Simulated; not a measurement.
**CH8AlNSi: trial inputs and their diagnosis**

3 inputs were typed for CH8AlNSi. Each is run as it stands; the log then has to tell whether the result can be used.

Method: the settings change from run to run; program: unnamed code, Gaussian basis.

## (1) The geometry

An earlier PBE0-D4 in a triple-zeta def2 set relaxation fixed the geometry.

12 atoms, charge 0, spin multiplicity 1.

Atoms are counted from 1 here; the program's logs count them from 0.

Bond lengths: N1–Si2 1.722 Å, N1–H5 1.008 Å, N1–H6 1.008 Å, Si2–C3 1.858 Å, Si2–H7 1.498 Å, Si2–H8 1.491 Å, C3–Al4 1.947 Å, C3–H9 1.097 Å, C3–H10 1.096 Å, Al4–H11 1.588 Å, Al4–H12 1.588 Å. Angles: Si2–N1–H5 119.6°, Si2–N1–H6 119.2°, H5–N1–H6 110.6°, N1–Si2–C3 111.0°, N1–Si2–H7 114.8°, N1–Si2–H8 105.7°, C3–Si2–H7 107.3°, C3–Si2–H8 111.6°, H7–Si2–H8 106.4°, Si2–C3–Al4 114.6°, Si2–C3–H9 107.9°, Si2–C3–H10 107.6°, Al4–C3–H9 108.9°, Al4–C3–H10 109.1°, H9–C3–H10 108.6°, C3–Al4–H11 120.5°, C3–Al4–H12 119.7°, H11–Al4–H12 119.8°.

## (2) Attempt 1

Input file in.yaml:

```yaml
crystal:
  periodic: [true, true, true]
  atoms:
    - {symbol: N, position_ang: [-0.955513, 2.182199, 0.231473]}
    - {symbol: Si, position_ang: [-0.821375, 0.426117, 0.232474]}
    - {symbol: C, position_ang: [0.825898, -0.208825, -0.324101]}
    - {symbol: Al, position_ang: [1.222363, -2.030641, -0.106606]}
    - {symbol: H, position_ang: [-0.718345, 2.645541, -0.614460]}
    - {symbol: H, position_ang: [-1.621424, 2.577095, 0.739704]}
    - {symbol: H, position_ang: [-1.855773, -0.249084, -0.641325]}
    - {symbol: H, position_ang: [-1.130981, 0.030214, 1.616903]}
    - {symbol: H, position_ang: [0.934396, 0.070373, -1.394080]}
    - {symbol: H, position_ang: [1.534624, 0.398705, 0.223642]}
    - {symbol: H, position_ang: [0.829755, -3.102440, -1.226519]}
    - {symbol: H, position_ang: [1.870853, -2.532250, 1.267392]}
basis:
  gaussian: {orbitals: def2-TZVP}
hamiltonian: {xc: {name: SPW92}}
```

Command:

```bash
dft run in.yaml --threads 4 --pin off --events-out ev --progress --plain --max-ram 10444MiB
```

Output:

```text
Error: YAML parse error: error: line 2 column 3: crystal: missing field `lattice` (a structure is typed as `lattice` and `atoms`, a molecule's as `atoms` in Å alone, or read from a run's directory, `checkpoint`)
 --> <input>:2:3
  |
1 | crystal:
2 |   periodic: [true, true, true]
  |   ^ crystal: missing field `lattice` (a structure is typed as `lattice` and `atoms`, a molecule's as `atoms` in Å alone, or read from a run's directory, `checkpoint`)
3 |   atoms:
4 |     - {symbol: N, position_ang: [-0.955513, 2.182199, 0.231473]}
  |
```

Wall time 0.05 s (4 threads of Arm Neoverse V1, shared host).

What is wrong: The program refused the input. The molecule is marked periodic without a cell. Its coordinates are also moved off the relaxed structure (shortest distance 0.93 Å, against 1.01 Å), and have to be restored too. To mend it, set periodic to false, or give a lattice.

## (3) Attempt 2

Input file in.yaml:

```yaml
crystal:
  periodic: [false, false, false]
  atoms:
    - {symbol: N, position_ang: [-0.922465, 2.123681, 0.226270]}
    - {symbol: Si, position_ang: [-0.834615, 0.403492, 0.215766]}
    - {symbol: C, position_ang: [0.843126, -0.175491, -0.333322]}
    - {symbol: Al, position_ang: [1.172923, -2.075633, -0.064997]}
    - {symbol: H, position_ang: [-0.697181, 2.638610, -0.610418]}
    - {symbol: H, position_ang: [-1.670864, 2.574765, 0.728655]}
    - {symbol: H, position_ang: [-1.845750, -0.271323, -0.658891]}
    - {symbol: H, position_ang: [-1.133906, -0.025087, 1.612040]}
    - {symbol: H, position_ang: [0.947022, 0.055102, -1.400570]}
    - {symbol: H, position_ang: [1.591294, 0.400296, 0.223954]}
    - {symbol: H, position_ang: [0.826566, -3.122756, -1.207830]}
    - {symbol: H, position_ang: [1.800850, -2.580755, 1.303345]}
basis:
  gaussian: {orbitals: def2-mTZVPP}
total_charge: -2
magnetization: {spin_polarized: true, initial_magnetization: 0}
hamiltonian: {xc: {name: SVWN5}}
```

The command is unchanged.

Output:

```text
Functional definition: SVWN5
  name "SVWN5"
  cite "Dirac, Proc. Camb. Phil. Soc. 26, 376 (1930) doi:10.1017/S0305004100016108"
  cite "Slater, Phys. Rev. 81, 385 (1951) doi:10.1103/PhysRev.81.385"
  cite "Vosko, Wilk & Nusair, Can. J. Phys. 58, 1200 (1980) doi:10.1139/p80-159"
  exchange = slater_x
  correlation = vwn5_c
1277 factors; their error is unknown
mean field evaluation 1: about -17038.6801 eV, gradient 3.0e1 eV
mean field evaluation 2: about -17013.1210 eV, gradient 6.1e1 eV
mean field evaluation 4: about -17042.1146 eV, gradient 1.6e1 eV
mean field evaluation 8: about -17044.7364 eV, gradient 1.0e0 eV
mean field evaluation 16: about -17044.7271 eV, gradient 9.1e-4 eV
mean field evaluation 32: about -17042.7495 eV, gradient 3.7e0 eV
mean field -17044.72705805 eV, -626.3821660525 hartree, gradient 3.7e-6 eV, S^2 0.000000; 6 other end points of the search recorded, 0 dependent functions left out
reference -17044.72710732 eV, -626.3821678632 hartree; 25, 25 occupied and 107, 107 virtual orbitals, 1277 factors
Total energy: -17044.72710732 eV, -626.3821678632 hartree
```

Run time: 3.5 s. Hardware: 4 threads of Arm Neoverse V1, shared host.

Diagnosis: It ended without an error, which proves nothing about the input. The charge is far from anything that the molecule holds. It asks for charge -2; the species has 0. Its energy belongs to another ion. Cure: type the charge that the molecule really has.

## (4) Attempt 3

Input file in.yaml:

```yaml
crystal:
  periodic: [false, false, false]
  atoms:
    - {symbol: N, position_ang: [-1.003317, 2.137440, 0.105714]}
    - {symbol: Si, position_ang: [-0.864180, 0.442066, 0.150481]}
    - {symbol: C, position_ang: [0.696720, -0.208233, -0.331427]}
    - {symbol: Al, position_ang: [1.157359, -2.273747, -0.065558]}
    - {symbol: H, position_ang: [-0.710470, 2.595055, -0.758122]}
    - {symbol: H, position_ang: [-1.593113, 2.402822, 0.772207]}
    - {symbol: H, position_ang: [-1.877849, -0.230186, -0.508616]}
    - {symbol: H, position_ang: [-1.093144, -0.083457, 1.536685]}
    - {symbol: H, position_ang: [1.008797, -0.067968, -1.410846]}
    - {symbol: H, position_ang: [1.614563, 0.332024, 0.235042]}
    - {symbol: H, position_ang: [0.920910, -3.263697, -1.186882]}
    - {symbol: H, position_ang: [1.730633, -2.687641, 1.322555]}
basis:
  gaussian: {orbitals: aug-cc-pVTZ, final_grid: {core_spheres: 1, valence_spheres: 1, degree: 5}}
hamiltonian: {xc: {name: wB97M-V}}
scf: {lower_state_search: off}
output: {forces: true}
```

The command is unchanged.

Output (excerpt; [...] marks lines left out):

```text
Functional definition: wB97M-V
  name "wB97M-V"
  cite "Mardirossian & Head-Gordon, J. Chem. Phys. 144, 214110 (2016) doi:10.1063/1.4952647"
  cite "Becke, J. Chem. Phys. 107, 8554 (1997) doi:10.1063/1.475007"
  cite "Vydrov & Van Voorhis, J. Chem. Phys. 133, 244103 (2010) doi:10.1063/1.3521275"
  # Of w^i u^j: cxij and so on, Table III.
[...]
  gx(w, u) = 1 - cx + cx01*u + cx10*w
  gss(w, u) = css00 + css04*u^4 + css10*w + css20*w^2 + css43*w^4*u^3
  gos(w, u) = cos00 + cos10*w + (cos20 + cos21*u)*w^2 + (cos60 + cos61*u)*w^6
[...]
      + integral(e_c_pw_mod_opposite_spin*gos(b97_w_opposite, b97_u_opposite)) + vv10(b, c)
[...]
1603 factors; their error is unknown
657 factors; integrals over basis functions are off by at most 3.8e-5 eV
[...]
Atom 4 at    -0.710470     2.595055    -0.758122 Å, force    -2.134296    -1.053540     5.470647 eV/Å
Atom 5 at    -1.593113     2.402822     0.772207 Å, force     0.762727     1.062963    -1.732139 eV/Å
Atom 6 at    -1.877849    -0.230186    -0.508616 Å, force    -1.328977    -1.039241    -1.303427 eV/Å
Atom 7 at    -1.093144    -0.083457     1.536685 Å, force     0.181263     0.968006    -1.157156 eV/Å
Atom 8 at     1.008797    -0.067968    -1.410846 Å, force    -1.455267    -0.450985     4.024118 eV/Å
Atom 9 at     1.614563     0.332024     0.235042 Å, force    -3.869238    -1.909119    -1.982685 eV/Å
Atom 10 at     0.920910    -3.263697    -1.186882 Å, force    -0.102045    -0.424612    -0.431362 eV/Å
Atom 11 at     1.730633    -2.687641     1.322555 Å, force     0.127742     0.014862    -0.008206 eV/Å
Dipole moment:     0.139793     0.070618    -0.215968 e Å
Checks for a lower state left out: stability, starts, cluster_reference, orbital_swaps, neighbouring_geometries, increment
```

It took 22 s on 4 threads of Arm Neoverse V1, shared host; peak memory 1.9 GiB.

Diagnosis: It ended without an error, which proves nothing about the input. The integration grid is far too coarse. Its coordinates are also moved off the relaxed structure (shortest distance 0.93 Å, against 1.01 Å), and have to be restored too. Its energy carries the error of the grid. Cure: drop final_grid and take the default grid.

## (5) How the tries ended

| attempt | level | ended | cause | time |
| --- | --- | --- | --- | --- |
| 1 | SPW92/def2-TZVP | refused | the molecule is marked periodic without a cell | 0.05 s |
| 2 | SVWN5/def2-mTZVPP | converged | the charge is far from anything that the molecule holds | 3.5 s |
| 3 | wB97M-V/aug-cc-pVTZ | converged | the integration grid is far too coarse | 22 s |

**Reading.** 1 refused, 2 converged. A refusal costs next to no computing time. The dangerous case is the input that converges on a wrong geometry, charge, spin, basis or grid: often only a look at the input shows it.
